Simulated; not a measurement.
# Mg3ScBr3: from a guess to a relaxed structure

The task: take a trial cell of Mg3ScBr3 to zero force and stress.

Method: DFT PBE, scalar-relativistic, plane waves, PAW.

### Step 1. The starting structure

The structure is cubic, space group Pm-3m (No. 221). The conventional cell has a = 5.706 Å, b = 5.706 Å, c = 5.706 Å, α = 90.00°, β = 90.00°, γ = 90.00°. Mg (site symmetry 4/mmm) has 2 Sc at 2.85 Å and 4 Br at 2.85 Å as nearest neighbours. Around Sc (site symmetry m-3m) lie 6 Mg at 2.85 Å. Br (site symmetry 4/mmm) is surrounded by 4 Mg at 2.85 Å.

Structure file:

```cif
data_structure
_symmetry_space_group_name_H-M 'P 1'
_symmetry_Int_Tables_number 1
_cell_length_a 5.7060
_cell_length_b 5.7060
_cell_length_c 5.7060
_cell_angle_alpha 90.000
_cell_angle_beta 90.000
_cell_angle_gamma 90.000
_cell_volume 185.78
loop_
_atom_site_label
_atom_site_type_symbol
_atom_site_fract_x
_atom_site_fract_y
_atom_site_fract_z
_atom_site_occupancy
Mg1 Mg 0.00000 0.50000 0.50000 1
Mg2 Mg 0.50000 0.00000 0.50000 1
Mg3 Mg 0.50000 0.50000 0.00000 1
Sc1 Sc 0.50000 0.50000 0.50000 1
Br1 Br 0.00000 0.00000 0.50000 1
Br2 Br 0.50000 0.00000 0.00000 1
Br3 Br 0.00000 0.50000 0.00000 1
```

The cell is invented: species swapped into a database cell of La3GaBr3 (Pm-3m, No. 221), with Mg on the La sites and Sc on the Ga sites. Lengths come from tabulated atomic sizes and are only a guess.

### Step 2. A first look at the guess

The input, input.yaml:

```yaml
crystal:
  lattice:
    - [5.70597727, 0.0, 0.0]
    - [0.0, 5.70597727, 0.0]
    - [0.0, 0.0, 5.70597727]
  atoms:
    - { symbol: Mg, position: [0.0, 0.5, 0.5] }
    - { symbol: Mg, position: [0.5, 0.0, 0.5] }
    - { symbol: Mg, position: [0.5, 0.5, 0.0] }
    - { symbol: Sc, position: [0.5, 0.5, 0.5] }
    - { symbol: Br, position: [0.0, 0.0, 0.5] }
    - { symbol: Br, position: [0.5, 0.0, 0.0] }
    - { symbol: Br, position: [0.0, 0.5, 0.0] }
basis:
  ecutwfc: 420
kpoints:
  mp_grid: { grid: [4, 4, 4] }
hamiltonian:
  xc: pbe
scf:
  occupations: { method: gaussian, width: 0.1 }
  lower_state_search: "off"
output:
  forces: true
  stress: true
  eigenvalues: true
```

Launch:

```sh
dft run input.yaml --threads 1 --pin off --max-ram 2048MiB --backend cpu --events-out ev --progress --plain --runs-dir out
```

Log, cut to the lines that bear on the results:

```text
Warning: RAYON_NUM_THREADS=1 ignored (pool sized by the plan → 1); use --threads N
[...]
Pseudopotentials: kind: paw
Pseudopotential: Mg, paw, valence charge 10, recommended cutoff 420 eV (normal), Mg.paw
Pseudopotential: Sc, paw, valence charge 11, recommended cutoff 420 eV (normal), Sc.paw
Pseudopotential: Br, paw, valence charge 7, recommended cutoff 420 eV (normal), Br.paw
Functional definition: PBE
[...]
Crystal: 7 atoms, lattice volume = 185.776 Å³
Basis set: ecut = 420 eV, 3695 PW (Γ), exchange–correlation on 80×80×80 points (8 copies of the dense FFT grid, shifted against one another)
Bands: 38, of which v1, the nominal top of the filled ones, is band 31 counted from 1 (30 counted from 0)
Symmetry: 48 space group operations
Space group: Pm-3m (ITA 221), of the structure as read, at distance tolerance 5.7e-5 Å
k-points: 10 of 64
[...]
SCF iter   1: F=—  HF=-16257.774025 eV  |F-HF|=—  |Δ(HF+E_count)|=         —  Δρ=7.18e-3  dr2=2.41e-1  ethr=1.77e-3  ⟨swp⟩=8.5  Hψ=1798  notcnv=0
[...]
SCF iter   8: F=-16257.746319 eV  HF=-16257.746319 eV  |F-HF|=8.09e-8  |Δ(HF+E_count)|=   6.46e-7  Δρ=6.85e-6  dr2=3.26e-8  ethr=1.61e-10  ⟨swp⟩=10.5  Hψ=1715  notcnv=0
[...]
SCF converged after 8 iterations
Free energy (F): -16257.746319 eV
[...]
E sigma→0 (E₀):  -16257.732355 eV
Entropy (-TS):   -0.027928 eV (-3.990 meV/atom)
Fermi energy:    5.886463 eV
[...]
--- Forces (eV/Å), atoms counted from 1 ---
  atom   1  Mg     0.00000000     0.00000000     0.00000000
  atom   2  Mg     0.00000000    -0.00000000     0.00000000
  atom   3  Mg     0.00000000    -0.00000000     0.00000000
  atom   4  Sc     0.00000000    -0.00000000     0.00000000
  atom   5  Br     0.00000000     0.00000000    -0.00000000
  atom   6  Br    -0.00000000    -0.00000000     0.00000000
  atom   7  Br    -0.00000000     0.00000000     0.00000000
[...]
--- Stress (GPa, compression-positive) ---
        4.915051      -0.000000       0.000000
        0.000000       4.915051       0.000000
        0.000000       0.000000       4.915051
  P = ⅓ Tr σ = 4.9151 GPa (49.151 kbar)
--- Band table (eV; the first three rows and the last of 10) ---
[...]
```

It took 4 s on 1 thread of Arm Neoverse V2, shared host; peak memory 0.4 GiB.

Read-out: pressure 4.9 GPa, largest force 0.00 eV/Å, gap on this mesh none (metal). A guess like this is first relaxed loosely on the coarse mesh.

### Step 3. Coarse relaxation

Changes to input.yaml since step 2:

```diff
@@ -26 +26,6 @@
   eigenvalues: true
+relax:
+  adjacent_minimum: "off"
+  f_tol: 0.04
+  max_steps: 70
+  cell: { stress_tol: 0.4 }
```

Launch:

```sh
dft run input.yaml --threads 1 --pin off --max-ram 2048MiB --backend cpu --events-out ev --progress --plain --runs-dir out
```

Log, cut to the lines that bear on the results:

```text
Warning: RAYON_NUM_THREADS=1 ignored (pool sized by the plan → 1); use --threads N
[...]
[... 5 set-up lines as earlier in the session ...]
[...]
Crystal: 7 atoms, lattice volume = 185.776 Å³
Basis set: ecut = 420 eV, 3695 PW (Γ), exchange–correlation on 80×80×80 points (8 copies of the dense FFT grid, shifted against one another)
Bands: 38, of which v1, the nominal top of the filled ones, is band 31 counted from 1 (30 counted from 0)
[... 2 set-up lines as earlier in the session ...]
k-points: 10 of 64
[...]
--- Relaxed structure (2 steps of the walk, 2 accepted, 1 SCFs on fresh bases) ---
  F+E_penalty+E_count = -16258.17103296 eV   max|allowed force component| = 2.351e-28 eV/Å   (the final SCF, on the basis selected at the relaxed cell)
  cell:  # Å, volume = 214.2920 Å³
    - [5.9841436619124995, -5.0154425635084264e-37, 0.0]
    - [-5.0154425635084264e-37, 5.9841436619124995, 0.0]
    - [0.0, 0.0, 5.9841436619124995]
  atoms:
    - { symbol: Mg, position: [-5.277138956913757e-46, 0.49999999999999994, 0.49999999999999994] }
    - { symbol: Mg, position: [0.49999999999999994, 8.770865324936218e-48, 0.49999999999999994] }
    - { symbol: Mg, position: [0.49999999999999994, 0.49999999999999994, 4.970158561112222e-47] }
    - { symbol: Sc, position: [0.49999999999999994, 0.49999999999999994, 0.49999999999999994] }
    - { symbol: Br, position: [-1.798027950049421e-46, 4.970158561112222e-47, 0.49999999999999994] }
    - { symbol: Br, position: [0.49999999999999994, -6.2857887302936e-47, -3.215984951307908e-47] }
    - { symbol: Br, position: [-1.3887207781351991e-46, 0.49999999999999994, -1.1694490732028758e-47] }
```

Run time: 13 s. Hardware: 1 thread of Arm Neoverse V2, shared host; peak memory 0.43 GiB.

The steps of the relaxation:

| step | energy from step 1 (eV/cell) | largest force component (eV/Å) | pressure (GPa) | volume (Å³) |
| --- | --- | --- | --- | --- |
| 1 | 0.0000 | 0.0000 | 4.92 | 185.78 |
| 2 | -0.4232 | 0.0000 | 0.37 | 214.29 |
| 3 | -0.4247 | 0.0000 | 0.37 | 214.29 |

Step 1 is the start. Step 3 repeats the geometry before it on a plane-wave basis chosen anew for that cell, so its energy need not be comparable with the rows above.

|  | before | after | change |
| --- | --- | --- | --- |
| a (Å) | 5.706 | 5.984 | +4.9 % |
| b (Å) | 5.706 | 5.984 | +4.9 % |
| c (Å) | 5.706 | 5.984 | +4.9 % |
| volume (Å³/atom) | 26.54 | 30.61 | +15.3 % |
| shortest distance (Å) | 2.853 | 2.992 | +4.9 % |
| space group (0.01 Å) | Pm-3m | Pm-3m | same |

The run keeps the 48 symmetry operations of the start, so it could not have lowered the symmetry.

### Step 4. Spin check on a coarse mesh

The input, input.yaml:

```yaml
crystal:
  lattice:
    - [5.9841436619, 0.0, 0.0]
    - [0.0, 5.9841436619, 0.0]
    - [0.0, 0.0, 5.9841436619]
  atoms:
    - { symbol: Mg, position: [0.0, 0.5, 0.5] }
    - { symbol: Mg, position: [0.5, 0.0, 0.5] }
    - { symbol: Mg, position: [0.5, 0.5, 0.0] }
    - { symbol: Sc, position: [0.5, 0.5, 0.5], spin: 1.0 }
    - { symbol: Br, position: [0.0, 0.0, 0.5] }
    - { symbol: Br, position: [0.5, 0.0, 0.0] }
    - { symbol: Br, position: [0.0, 0.5, 0.0] }
basis:
  ecutwfc: 420
kpoints:
  mp_grid: { grid: [4, 4, 4] }
hamiltonian:
  xc: pbe
scf:
  occupations: { method: gaussian, width: 0.1 }
  lower_state_search: "off"
output:
  forces: true
  stress: true
  eigenvalues: true
  populations: true
magnetization:
  spin_polarized: true
```

Launch:

```sh
dft run input.yaml --threads 1 --pin off --max-ram 2048MiB --backend cpu --events-out ev --progress --plain --runs-dir out
```

Log, cut to the lines that bear on the results:

```text
[...]
SCF converged after 17 iterations
Magnetization: 1.2502 μB (31.6251 up, 30.3749 down)
Absolute magnetization: 1.2714 μB (∫|ρ↑−ρ↓|, with the PAW one-centre terms)
Spin contamination: 0.0316 ħ² per cell (⟨S²⟩ above its minimum at these occupations)
[...]
Free energy (F): -16258.217779 eV
[...]
E sigma→0 (E₀):  -16258.208873 eV
Entropy (-TS):   -0.017813 eV (-2.545 meV/atom)
Fermi energy:    4.388705 eV
[...]
--- Forces (eV/Å), atoms counted from 1 ---
  atom   1  Mg     0.00000000     0.00000000     0.00000000
  atom   2  Mg     0.00000000    -0.00000000    -0.00000000
  atom   3  Mg     0.00000000     0.00000000     0.00000000
  atom   4  Sc     0.00000000    -0.00000000    -0.00000000
  atom   5  Br     0.00000000     0.00000000     0.00000000
  atom   6  Br    -0.00000000    -0.00000000     0.00000000
  atom   7  Br     0.00000000     0.00000000     0.00000000
[...]
--- Stress (GPa, compression-positive) ---
        0.450994      -0.000000       0.000000
       -0.000000       0.450994       0.000000
        0.000000      -0.000000       0.450994
  P = ⅓ Tr σ = 0.4510 GPa (4.510 kbar)
--- Band table (eV; the first three rows and the last of 20) ---
[...]
--- Löwdin populations: 7 sites ---
  site symbol       q [e]    m [muB]
     0     Mg      9.0648     0.0242
     1     Mg      9.0648     0.0242
     2     Mg      9.0648     0.0242
     3     Sc     11.3093     1.0302
     4     Br      7.6318     0.0206
     5     Br      7.6318     0.0206
     6     Br      7.6318     0.0206
  spilling = 0.009688 (of n_electrons = 62.000000)
```

It took 16 s on 1 thread of Arm Neoverse V2, shared host; peak memory 0.52 GiB.

Per atom:

```tsv
atom	moment in the atom's sphere (μB)	Löwdin electrons
Mg1	0.06	9.06
Mg2	0.06	9.06
Mg3	0.06	9.06
Sc4	0.67	11.31
Br5	0.02	7.63
Br6	0.02	7.63
Br7	0.02	7.63
```

The Löwdin counts miss 0.60 of the 62 electrons, which the atomic orbitals do not span, so they are no charges.

The same cell is solved with trial moments on Sc. The largest site moment that stays is 0.67 μB and the cell's total 1.25 μB. The workflow keeps spin only above 0.25 μB on a site, so spin is kept from here on.

### Step 5. Relaxation on the finer mesh

The end of the coarse run is made exact in the group found at a tolerance of 0.06 Å and reduced to its primitive cell.

Changes to input.yaml since step 4:

```diff
@@ -9,3 +9,3 @@
     - { symbol: Mg, position: [0.5, 0.5, 0.0] }
-    - { symbol: Sc, position: [0.5, 0.5, 0.5], spin: 1.0 }
+    - { symbol: Sc, position: [0.5, 0.5, 0.5], spin: 0.74 }
     - { symbol: Br, position: [0.0, 0.0, 0.5] }
@@ -16,3 +16,3 @@
 kpoints:
-  mp_grid: { grid: [4, 4, 4] }
+  mp_grid: { grid: [6, 6, 6] }
 hamiltonian:
@@ -21,3 +21,2 @@
   occupations: { method: gaussian, width: 0.1 }
-  lower_state_search: "off"
 output:
@@ -29 +28,6 @@
   spin_polarized: true
+relax:
+  adjacent_minimum: "off"
+  f_tol: 0.01
+  max_steps: 80
+  cell: { stress_tol: 0.05 }
```

Launch:

```sh
dft run input.yaml --threads 1 --pin off --max-ram 2048MiB --backend cpu --events-out ev --progress --plain --runs-dir out
```

Log, cut to the lines that bear on the results:

```text
Warning: RAYON_NUM_THREADS=1 ignored (pool sized by the plan → 1); use --threads N
[...]
[... 5 set-up lines as earlier in the session ...]
[...]
Crystal: 7 atoms, lattice volume = 214.292 Å³
Basis set: ecut = 420 eV, 4139 PW (Γ), exchange–correlation on 80×80×80 points (8 copies of the dense FFT grid, shifted against one another)
Bands: 39, of which v1, the nominal top of the filled ones, is band 31 counted from 1 (30 counted from 0)
[... 1 set-up line as earlier in the session ...]
Space group: Pm-3m (ITA 221), of the structure as read, at distance tolerance 6.0e-5 Å
[...]
  cell:  # Å, volume = 218.9729 Å³
    - [6.027401805201731, 2.6280919032784154e-34, -3.851859888774472e-34]
    - [1.3441386070202583e-34, 6.027401805201731, 0.0]
    - [-3.851859888774472e-34, 0.0, 6.027401805201731]
  atoms:
    - { symbol: Mg, position: [2.5646246499218654e-46, 0.5, 0.5] }
    - { symbol: Mg, position: [0.5, 8.494313525144007e-47, 0.5] }
    - { symbol: Mg, position: [0.5, 0.5, -2.7882281455681785e-47] }
    - { symbol: Sc, position: [0.5, 0.5, 0.5] }
    - { symbol: Br, position: [-4.753137849839557e-46, -1.2631862009443613e-47, 0.5] }
    - { symbol: Br, position: [0.5, 1.6643305849744102e-47, -8.371099072008757e-48] }
    - { symbol: Br, position: [-5.338473321349748e-46, 0.5, -2.787721271049628e-47] }
--- Löwdin populations: 7 sites ---
  site symbol       q [e]    m [muB]
     0     Mg      9.0698     0.0633
     1     Mg      9.0698     0.0633
     2     Mg      9.0698     0.0633
     3     Sc     11.2771     1.2418
     4     Br      7.6336     0.0287
     5     Br      7.6336     0.0287
     6     Br      7.6336     0.0287
  spilling = 0.009882 (of n_electrons = 62.000000)
```

It took 87 s on 1 thread of Arm Neoverse V2, shared host; peak memory 0.63 GiB.

Relaxation path:

| step | E - E(step 1) (eV/cell) | largest force component (eV/Å) | pressure (GPa) | volume (Å³) |
| --- | --- | --- | --- | --- |
| 1 | 0.0000 | 0.0000 | 0.51 | 214.29 |
| 2 | -0.0067 | 0.0000 | 0.12 | 217.84 |
| 3 | -0.0071 | 0.0000 | 0.00 | 218.97 |
| 4 | -0.0073 | 0.0000 | 0.00 | 218.97 |

Step 1 is the start. Step 4 repeats the geometry before it on a plane-wave basis chosen anew for that cell, so its energy need not be comparable with the rows above.

|  | before | after | change |
| --- | --- | --- | --- |
| a (Å) | 5.984 | 6.027 | +0.7 % |
| b (Å) | 5.984 | 6.027 | +0.7 % |
| c (Å) | 5.984 | 6.027 | +0.7 % |
| volume (Å³/atom) | 30.61 | 31.28 | +2.2 % |
| shortest distance (Å) | 2.992 | 3.014 | +0.7 % |
| space group (0.01 Å) | Pm-3m | Pm-3m | same |

The run keeps the 48 symmetry operations of the start, so it could not have lowered the symmetry.

Per atom:

```tsv
atom	moment in the atom's sphere (μB)	Löwdin electrons
Mg1	0.09	9.07
Mg2	0.09	9.07
Mg3	0.09	9.07
Sc4	0.79	11.28
Br5	0.02	7.63
Br6	0.02	7.63
Br7	0.02	7.63
```

The Löwdin counts miss 0.61 of the 62 electrons, which the atomic orbitals do not span, so they are no charges.

### Step 6. Outcome

| quantity | value |
| --- | --- |
| symmetry at the end (tolerance 0.05 Å) | space group Pm-3m (No. 221) |
| conventional cell | a = 6.027 Å, b = 6.027 Å, c = 6.027 Å, α = 90.00°, β = 90.00°, γ = 90.00° |
| volume | 31.28 Å³/atom |
| energy over the elements | -0.21 eV/atom |
| gap on the mesh | none (metal) |
| total moment | 1.66 μB/cell |

In words: The space group Pm-3m (No. 221) is kept, and the volume per atom grows by 17.9 % from the first guess. It lies below the elements, which doesn't yet make it stable: competing phases were not computed in this session. No finished test with a distortion of lower symmetry is shown, so the end may be a saddle point. Other magnetic orders were not searched.
